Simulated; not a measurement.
# CdS: response to strain

Aim: deform CdS (equal xx and yy strain of -3 %) and compute stress, forces and field gradients with LAPW, PAW and all-electron datasets made for the crystal.

Computed with an electronic-structure code (DFT PBEsol, scalar-relativistic, unless a step's input says otherwise).

## Step 1: Starting point

It takes space group P6_3mc (No. 186, hexagonal). The conventional cell has a = 4.135 Å, b = 4.135 Å, c = 6.749 Å, α = 90.00°, β = 90.00°, γ = 120.00°. Cd (site symmetry 3m) is surrounded by 4 S at 2.51 to 2.60 Å. S (site symmetry 3m) has 4 Cd at 2.51 to 2.60 Å as nearest neighbours.

Coordinates:

```
CELL_PARAMETERS angstrom
4.13480 0.00000 0.00000
-2.06740 3.58084 0.00000
0.00000 0.00000 6.74900
ATOMIC_POSITIONS crystal
Cd 0.33333 0.66667 0.00000
Cd 0.66667 0.33333 0.50000
S 0.33333 0.66667 0.38500
S 0.66667 0.33333 0.88500
```

Atoms are numbered in the order of the input: Cd1, Cd2, S3, S4.

## Step 2: After the deformation

Space group P6_3mc before, P6_3mc after.

## Step 3: All-electron LAPW

Contents of input.yaml:

```yaml
crystal:
  lattice:
    - [4.0107552273, 0.0, 0.0]
    - [-2.0053776136, 3.4734159152, 0.0]
    - [0.0, 0.0, 6.749]
  atoms:
    - { symbol: Cd, position: [0.3333333333, 0.6666666667, 0.0] }
    - { symbol: Cd, position: [0.6666666667, 0.3333333333, 0.5] }
    - { symbol: S, position: [0.3333333333, 0.6666666667, 0.385] }
    - { symbol: S, position: [0.6666666667, 0.3333333333, 0.885] }
kpoints:
  mp_grid: { grid: [7, 7, 4] }
  band_path:
    path:
      - [0.0, 0.0, 0.0]
      - [0.5, 0.0, 0.0]
      - [0.3333333333, 0.3333333333, 0.0]
      - [0.0, 0.0, 0.0]
      - [0.0, 0.0, 0.5]
      - [0.5, 0.0, 0.5]
      - [0.3333333333, 0.3333333333, 0.5]
      - [0.0, 0.0, 0.5]
      - [0.5, 0.0, 0.5]
    npoints: 5
scf:
  occupations: { method: fermi_dirac, width: 0.01 }
hamiltonian:
  xc: pbesol
  pseudopotentials: { kind: all_electron, lapw: { basis_error: 0.001 } }
output:
  forces: true
  stress: true
  eigenvalues: true
```

Run with:

```bash
dft run input.yaml --threads 1 --pin off --max-ram 6144MiB --backend cpu --events-out ev --progress --plain --runs-dir out
```

The log of the run:

```text
LAPW: plane waves up to 8.366 Å⁻¹, error target 1.0e-3 eV per atom; small_component_spin mean_spin; S in spheres of 1.060 Å, 14 of its electrons in bands, Dirac shells []; Cd in spheres of 1.382 Å, 20 of its electrons in bands, Dirac shells []
Engine: dft
Pseudopotentials: kind: all_electron
Pseudopotential: Cd, LAPW, valence charge 20, Koelling and Harmon's equation, gaussian nucleus
Pseudopotential: S, LAPW, valence charge 14, Koelling and Harmon's equation, gaussian nucleus
Functional definition: PBEsol
  exchange = pbesol_x
  correlation = pbesol_c
Crystal: 4 atoms, lattice volume = 94.020 Å³
Basis set: ecut = 266.65038918940877 eV, 953 PW (Γ), exchange–correlation at level 2
Bands: 41, of which v1, the nominal top of the filled ones, is band 34 counted from 1 (33 counted from 0)
Symmetry: 12 space group operations
Space group: P63mc (ITA 186), of the structure as read, at distance tolerance 4.5e-5 Å
k-points: 24 of 196 (time reversal used)
Non-local potential: Cd, projectors of the file, none
Non-local potential: S, projectors of the file, none
Initial density: superposition of atomic densities (chi_scale 0.1, normalization cell, long waves kept (reshape's long-wave potential 0.00 eV rms))
Initial wavefunctions: plane waves of lowest kinetic energy (no species holds an atomic orbital)
Functional: x = pbesol(κ = 0.804, μ = 0.12345679012345678), c = pbesol(β = 0.046)
iter 1 solved again at ethr=3.80e-3 eV; its pass at ethr=1.00e-1 eV (dr2=2.58e0 eV) is discarded
SCF iter   1: F=—  HF=-326024.604653 eV  |F-HF|=—  |Δ(HF+E_count)|=         —  Δρ=3.78e-2  dr2=2.59e0  ethr=3.80e-3  ⟨swp⟩=2.0  Hψ=6724  notcnv=0
preconditioner: auto → Resta (q_TF=auto, 2.585 Å⁻¹)  ε∞=4.8  [insulator: Δε(μ)=1.651 eV  Ē_g=11.757 eV  σ=0.010 eV  W_gap=1.00  n_scr=22 (ndim 8)  ℏωp=23.0 eV  f_vac=0.125  D(μ)=0.00/eV (n_scr^D=0)  ε∞_Penn≈4.8]
SCF iter   2: F=—  HF=-326023.694925 eV  |F-HF|=—  |Δ(HF+E_count)|=   9.10e-1  Δρ=1.59e-2  dr2=4.15e-1  ethr=3.80e-3  ⟨swp⟩=3.0  Hψ=2903  notcnv=0
SCF iter   3: F=—  HF=-326023.600756 eV  |F-HF|=—  |Δ(HF+E_count)|=   9.42e-2  Δρ=8.15e-3  dr2=1.06e-1  ethr=6.11e-4  ⟨swp⟩=2.0  Hψ=2856  notcnv=0
iter 4 solved again at ethr=1.13e-5 eV; its pass at ethr=1.56e-4 eV (dr2=7.70e-3 eV) is discarded
SCF iter   4: F=—  HF=-326023.579807 eV  |F-HF|=—  |Δ(HF+E_count)|=         —  Δρ=2.56e-3  dr2=7.66e-3  ethr=1.13e-5  ⟨swp⟩=2.0  Hψ=5035  notcnv=0
the basis was enlarged: its passes take 155.5 KiB over the memory plan, 1 of 1 planned eigensolver slots
SCF iter   5: F=—  HF=-326023.579300 eV  |F-HF|=—  |Δ(HF+E_count)|=   5.07e-4  Δρ=7.15e-4  dr2=4.72e-4  ethr=1.13e-5  ⟨swp⟩=2.0  Hψ=2856  notcnv=0
SCF iter   6: F=—  HF=-326023.579958 eV  |F-HF|=—  |Δ(HF+E_count)|=   6.59e-4  Δρ=2.31e-4  dr2=7.11e-5  ethr=6.93e-7  ⟨swp⟩=3.0  Hψ=2956  notcnv=0
SCF iter   7: F=—  HF=-326023.580109 eV  |F-HF|=—  |Δ(HF+E_count)|=   1.51e-4  Δρ=5.04e-5  dr2=4.43e-6  ethr=1.05e-7  ⟨swp⟩=3.0  Hψ=3013  notcnv=0
SCF iter   8: F=—  HF=-326023.580120 eV  |F-HF|=—  |Δ(HF+E_count)|=   1.11e-5  Δρ=1.66e-5  dr2=5.06e-7  ethr=6.51e-9  ⟨swp⟩=3.0  Hψ=2940  notcnv=0
SCF iter   9: F=-326023.580120 eV  HF=-326023.580120 eV  |F-HF|=1.38e-8  |Δ(HF+E_count)|=   4.32e-7  Δρ=2.70e-6  dr2=1.03e-8  ethr=7.44e-10  ⟨swp⟩=3.0  Hψ=2905  notcnv=0
SCF 1 converged in 9 iterations: F = -326023.580120 eV  dr2 = 1.03e-8
the search or the solves at the SCF's close seem to have found levels that the self-consistency loop had missed (the run counts 1). By its estimate they hold under 1e-12 electrons; where the run keeps them, the occupations were computed again with them
NSCF: frozen V_eff on 41 k-points
SCF converged after 9 iterations
Free energy (F): -326023.580120 eV
Harris-Foulkes:  -326023.580120 eV  (|F-HF|=1.38e-8)
Internal energy: -326023.580120 eV  (E = F + TS)
E sigma→0 (E₀):  -326023.580120 eV
Fermi energy:    9.102775 eV
--- Per-component energies (eV) ---
  E_band       = -3412.212370
  E_kinetic    = 340569.539293
  E_xc         = -9639.102629
  E_electrostatic = -656954.016785  (all electrons and nuclei)
  E_smearing   = -0.000000  (= −TS)
  E_closure    = 0.000000  (closes the sum)
  E_atoms      = -326010.068184  (free atoms, spherical and without spin; not in F)
  Σ components = -326023.580120   (vs F -326023.580120, Δ=0.00e0)
  Basis errors (estimates in eV, not in F): energy 4.5e-4 per atom: plane waves 4.2e-4 (2.5e-4 summed), levels above the bands 5.1e-271, relativity 5.0e-9, radial functions 3.6e-5, core shells 5.8e-7; eigenvalues (radial functions only) 1.0e-6; not estimated: angular momenta, meshes, grids; target (lapw.basis_error) 1.0e-3; muffin-tin radii S 1.060 Å, Cd 1.382 Å
--- Forces (eV/Å), atoms counted from 1 ---
  atom   1  Cd     0.00000000    -0.00000000     0.53387548
  atom   2  Cd    -0.00000000     0.00000000     0.53387548
  atom   3  S      0.00000000    -0.00000000    -0.53387507
  atom   4  S     -0.00000000     0.00000000    -0.53387507
  max |Σ_I F_I| component: 8.13e-7 eV/Å
--- Stress (GPa, compression-positive) ---
        6.077494      -0.000000       0.000000
       -0.000000       6.077494       0.000000
        0.000000       0.000000      -0.268819
  P = ⅓ Tr σ = 3.9621 GPa (39.621 kbar)
--- Band table (eV; the first three rows and the last of 24) ---
  k-point 0: bands = ["-195.7357", "-195.7357", "-140.7896", "-140.7896", "-140.7896", "-140.7896", "-140.7846", "-140.7846", "-92.8480", "-92.8480", "-53.9532", "-53.9530", "-53.9530", "-53.9529", "-53.9529", "-53.9525", "-4.2786", "-3.8288", "0.4912", "0.4912", "0.5624", "0.5624", "0.6203", "1.0528", "1.0528", "1.1521", "1.1521", "1.5140", "3.8235", "7.7968", "7.7968", "8.3417", "8.5144", "8.5144", "9.6842", "11.3053", "14.8007", "14.9549", "14.9549", "15.9803", "15.9803"]
  k-point 1: bands = ["-195.7357", "-195.7357", "-140.7896", "-140.7896", "-140.7896", "-140.7896", "-140.7846", "-140.7846", "-92.8480", "-92.8480", "-53.9531", "-53.9530", "-53.9530", "-53.9529", "-53.9529", "-53.9526", "-4.2123", "-3.8935", "0.4991", "0.4991", "0.5494", "0.5494", "0.6679", "1.0696", "1.0696", "1.1398", "1.1398", "1.2251", "4.4736", "7.3142", "7.8959", "7.8959", "8.4028", "8.4028", "10.5822", "11.3715", "14.4024", "15.0219", "15.0219", "15.3650", "15.7193"]
  k-point 2: bands = ["-195.7357", "-195.7357", "-140.7896", "-140.7896", "-140.7896", "-140.7896", "-140.7846", "-140.7846", "-92.8480", "-92.8480", "-53.9529", "-53.9529", "-53.9529", "-53.9529", "-53.9529", "-53.9529", "-4.0521", "-4.0521", "0.5217", "0.5217", "0.5217", "0.5217", "0.8534", "0.8534", "1.1069", "1.1069", "1.1069", "1.1069", "5.8218", "5.8218", "8.1430", "8.1430", "8.1430", "8.1430", "11.3494", "11.3494", "14.3969", "14.3969", "15.2850", "15.2850", "15.2850"]
  k-point 23: bands = ["-195.7357", "-195.7357", "-140.7896", "-140.7896", "-140.7896", "-140.7896", "-140.7846", "-140.7846", "-92.8479", "-92.8479", "-53.9537", "-53.9537", "-53.9534", "-53.9534", "-53.9527", "-53.9527", "-3.6647", "-3.6647", "0.7509", "0.7509", "0.8077", "0.8077", "1.0011", "1.0011", "1.0931", "1.0931", "1.6886", "1.6886", "4.1324", "4.1324", "5.8390", "5.8390", "7.1556", "7.1556", "12.6672", "12.6672", "14.4710", "14.4710", "15.0790", "15.0790", "17.1247"]
```

Run time: 53 s. Hardware: 1 thread of Arm Neoverse V2, shared host; peak memory 0.37 GiB.

Result: pressure 3.96 GPa; gap 1.17 eV, direct at Γ; largest force 0.534 eV/Å.

## Step 4: Frozen-core PAW

Contents of input.yaml:

```yaml
crystal:
  lattice:
    - [4.0107552273, 0.0, 0.0]
    - [-2.0053776136, 3.4734159152, 0.0]
    - [0.0, 0.0, 6.749]
  atoms:
    - { symbol: Cd, position: [0.3333333333, 0.6666666667, 0.0] }
    - { symbol: Cd, position: [0.6666666667, 0.3333333333, 0.5] }
    - { symbol: S, position: [0.3333333333, 0.6666666667, 0.385] }
    - { symbol: S, position: [0.6666666667, 0.3333333333, 0.885] }
kpoints:
  mp_grid: { grid: [7, 7, 4] }
scf:
  occupations: { method: fermi_dirac, width: 0.01 }
hamiltonian:
  xc: pbesol
  pseudopotentials: { kind: paw }
output:
  forces: true
  stress: true
  eigenvalues: true
  efg: { contact_densities: true }
```

Run with:

```bash
dft run input.yaml --threads 1 --pin off --max-ram 6144MiB --backend cpu --events-out ev --progress --plain --runs-dir out
```

The log of the run:

```text
Cd: output.efg is read without spin–orbit coupling, which moves field gradients at and beside such atoms by some per cent and up to a factor of two; PAW files take it under magnetization.noncollinear and magnetization.spin_orbit
[... 1 set-up line as earlier in the session ...]
Pseudopotentials: kind: paw
Pseudopotential: Cd, paw, valence charge 20, recommended cutoff 420 eV (normal)
Pseudopotential: S, paw, valence charge 6, recommended cutoff 420 eV (normal)
[... 3 set-up lines as earlier in the session ...]
Crystal: 4 atoms, lattice volume = 94.020 Å³
Basis set: ecut = 420 eV, 1859 PW (Γ), exchange–correlation on 54×54×96 points (8 copies of the dense FFT grid, shifted against one another)
Bands: 32, of which v1, the nominal top of the filled ones, is band 26 counted from 1 (25 counted from 0)
[... 2 set-up lines as earlier in the session ...]
k-points: 24 of 196 (time reversal used)
Non-local potential: Cd, projectors of the file, l = 0: 3, l = 1: 2, l = 2: 2, l = 3: 1
Non-local potential: S, projectors of the file, l = 0: 2, l = 1: 2, l = 2: 2
PAW form: soft (Blöchl's): semilocal exchange-correlation on the pseudo side does not see the compensation charge
PAW frozen core: Cd, regenerated for the run's functional, and the local potential with it (the file was generated under x = pbe(κ = 0.804, μ = 0.2195149727645171), c = pbe(β = 0.06672455060314922))
PAW frozen core: S, regenerated for the run's functional, and the local potential with it (the file was generated under x = pbe(κ = 0.804, μ = 0.2195149727645171), c = pbe(β = 0.06672455060314922))
PAW one-centre angular grid: Cd, 590 points (default); XC on 64 Gauss nodes
PAW one-centre angular grid: S, 110 points (default); XC on 64 Gauss nodes
Initial density: superposition of atomic densities (neutral atoms: chi_scale 0, normalization atom), corrected by the library's trained network
Initial wavefunctions: pseudopotential atomic-orbital guess
[... 1 set-up line as earlier in the session ...]
SCF iter   1: F=—  HF=-18140.336442 eV  |F-HF|=—  |Δ(HF+E_count)|=         —  Δρ=5.26e-3  dr2=3.34e-2  ethr=1.77e-3  ⟨swp⟩=6.2  Hψ=3169  notcnv=0
preconditioner: auto → Resta (q_TF=auto, 2.472 Å⁻¹)  ε∞=4.8  [insulator: Δε(μ)=1.105 eV  Ē_g=11.770 eV  σ=0.010 eV  W_gap=1.00  n_scr=22 (ndim 8)  ℏωp=23.0 eV  f_vac=0.113  D(μ)=0.00/eV (n_scr^D=0)  ε∞_Penn≈4.8]
SCF iter   2: F=—  HF=-18140.328609 eV  |F-HF|=—  |Δ(HF+E_count)|=   7.83e-3  Δρ=2.04e-3  dr2=6.00e-3  ethr=6.42e-5  ⟨swp⟩=3.0  Hψ=1495  notcnv=0  defer=40
SCF iter   3: F=—  HF=-18140.327087 eV  |F-HF|=—  |Δ(HF+E_count)|=   1.52e-3  Δρ=4.76e-4  dr2=2.53e-4  ethr=1.15e-5  ⟨swp⟩=2.0  Hψ=1219  notcnv=0  defer=16
automatic band count: iteration 3 solves 31 bands in place of 32: the levels show a gap, and the empty bands left out lie too high to hold charge; the band table lists the bands solved (type scf.n_extra_bands for more)
SCF iter   4: F=—  HF=-18140.327133 eV  |F-HF|=—  |Δ(HF+E_count)|=   4.59e-5  Δρ=2.06e-4  dr2=5.38e-5  ethr=4.87e-7  ⟨swp⟩=2.3  Hψ=1152  notcnv=0  defer=16
SCF iter   5: F=—  HF=-18140.327173 eV  |F-HF|=—  |Δ(HF+E_count)|=   3.97e-5  Δρ=4.80e-5  dr2=2.78e-6  ethr=1.03e-7  ⟨swp⟩=2.6  Hψ=1244  notcnv=0  defer=16
SCF iter   6: F=—  HF=-18140.327178 eV  |F-HF|=—  |Δ(HF+E_count)|=   5.25e-6  Δρ=1.27e-5  dr2=2.07e-7  ethr=5.35e-9  ⟨swp⟩=2.0  Hψ=1150  notcnv=0  defer=16
SCF iter   7: F=-18140.327178 eV  HF=-18140.327178 eV  |F-HF|=3.02e-8  |Δ(HF+E_count)|=   5.23e-7  Δρ=2.95e-6  dr2=1.12e-8  ethr=1.92e-10  ⟨swp⟩=7.4  Hψ=3166  notcnv=0
SCF 1 converged in 7 iterations: F = -18140.327178 eV  dr2 = 1.12e-8
SCF converged after 7 iterations
Free energy (F): -18140.327178 eV
Harris-Foulkes:  -18140.327178 eV  (|F-HF|=3.02e-8)
Internal energy: -18140.327178 eV  (E = F + TS)
E sigma→0 (E₀):  -18140.327178 eV
Fermi energy:    8.218081 eV
--- Per-component energies (eV) ---
  E_band       = -985.776229
  E_kinetic    = 1225.792288
  E_local      = -7880.232017  (includes V_loc(G=0)·N_el)
  E_nonlocal   = 130.687527
  E_hartree    = 3622.440442
  E_xc         = -544.114313
  E_vxc        = -618.099743  (∫ρ·V_xc dr)
  E_paw        = -9196.065611  (= ΣΔE_a)
  E_vpaw       = -1088.805822  (= ΣTr[D̂ρ^β])
  E_aug_tail   = 0.000027  (compensation charges beyond the density's cutoff)
  E_ewald      = -5499.643341
  E_core_change = 0.807818  (= ΣΔE_core)
  E_smearing   = -0.000000  (= −TS)
  E_closure    = -0.000000  (closes the sum)
  Σ components = -18140.327178   (vs F -18140.327178, Δ=0.00e0)
--- Forces (eV/Å), atoms counted from 1 ---
  atom   1  Cd    -0.00000000     0.00000000     0.53332468
  atom   2  Cd     0.00000000     0.00000000     0.53332468
  atom   3  S     -0.00000000     0.00000000    -0.53331455
  atom   4  S      0.00000000    -0.00000000    -0.53331455
  max |Σ_I F_I| component: 2.03e-5 eV/Å
--- Stress (GPa, compression-positive) ---
        6.047359      -0.000000      -0.000000
       -0.000000       6.047359       0.000000
       -0.000000       0.000000      -0.297359
  P = ⅓ Tr σ = 3.9325 GPa (39.325 kbar)
--- PAW observables at the nuclei: V_zz in 10²¹ V/m², potentials from the cell's mean, atoms counted from 1 ---
  atom   1  Cd V_zz =    +5.602357   η = 0.0000   by run symmetry: allowed
            electrostatic potential = -7704.693288 V   contact ρ = 1034378.328842 e/Å³
  atom   2  Cd V_zz =    +5.602357   η = 0.0000   by run symmetry: allowed
            electrostatic potential = -7704.693288 V   contact ρ = 1034378.328842 e/Å³
  atom   3  S  V_zz =    -0.121165   η = 0.0000   by run symmetry: allowed
            electrostatic potential = -1634.162215 V   contact ρ = 19698.915710 e/Å³
  atom   4  S  V_zz =    -0.121165   η = 0.0000   by run symmetry: allowed
            electrostatic potential = -1634.162215 V   contact ρ = 19698.915710 e/Å³
--- Band table (eV; the first three rows and the last of 24) ---
  k-point 0: bands = ["-93.7325", "-93.7325", "-54.8369", "-54.8369", "-54.8368", "-54.8367", "-54.8367", "-54.8361", "-5.1635", "-4.7138", "-0.3921", "-0.3921", "-0.3209", "-0.3209", "-0.2628", "0.1699", "0.1699", "0.2693", "0.2693", "0.6311", "2.9380", "6.9124", "6.9124", "7.4577", "7.6302", "7.6302", "8.7990", "10.4199", "13.9152", "14.0696", "14.0696"]
  k-point 1: bands = ["-93.7325", "-93.7325", "-54.8368", "-54.8368", "-54.8368", "-54.8368", "-54.8367", "-54.8362", "-5.0972", "-4.7784", "-0.3842", "-0.3842", "-0.3339", "-0.3339", "-0.2152", "0.1867", "0.1867", "0.2570", "0.2570", "0.3420", "3.5883", "6.4296", "7.0115", "7.0115", "7.5185", "7.5185", "9.6974", "10.4862", "13.5171", "14.1366", "14.1366"]
  k-point 2: bands = ["-93.7325", "-93.7325", "-54.8368", "-54.8368", "-54.8368", "-54.8368", "-54.8365", "-54.8365", "-4.9370", "-4.9370", "-0.3616", "-0.3616", "-0.3616", "-0.3616", "-0.0298", "-0.0298", "0.2241", "0.2241", "0.2241", "0.2241", "4.9368", "4.9368", "7.2587", "7.2587", "7.2587", "7.2587", "10.4643", "10.4643", "13.5119", "13.5119", "14.3997"]
  k-point 23: bands = ["-93.7325", "-93.7325", "-54.8375", "-54.8375", "-54.8373", "-54.8373", "-54.8363", "-54.8363", "-4.5498", "-4.5498", "-0.1323", "-0.1323", "-0.0753", "-0.0753", "0.1181", "0.1181", "0.2102", "0.2102", "0.8056", "0.8056", "3.2471", "3.2471", "4.9541", "4.9541", "6.2709", "6.2709", "11.7816", "11.7816", "13.5858", "13.5858", "14.1937"]
```

Wall time 6.6 s (1 thread of Arm Neoverse V2, shared host); peak memory 0.35 GiB.

In short: pressure 3.93 GPa; gap on the k mesh 1.17 eV; largest force 0.533 eV/Å; Vzz Cd1 5.60 (η = 0.00), S3 -0.12 (η = 0.00) (10²¹ V/m²).

[end of part 1 of 2]
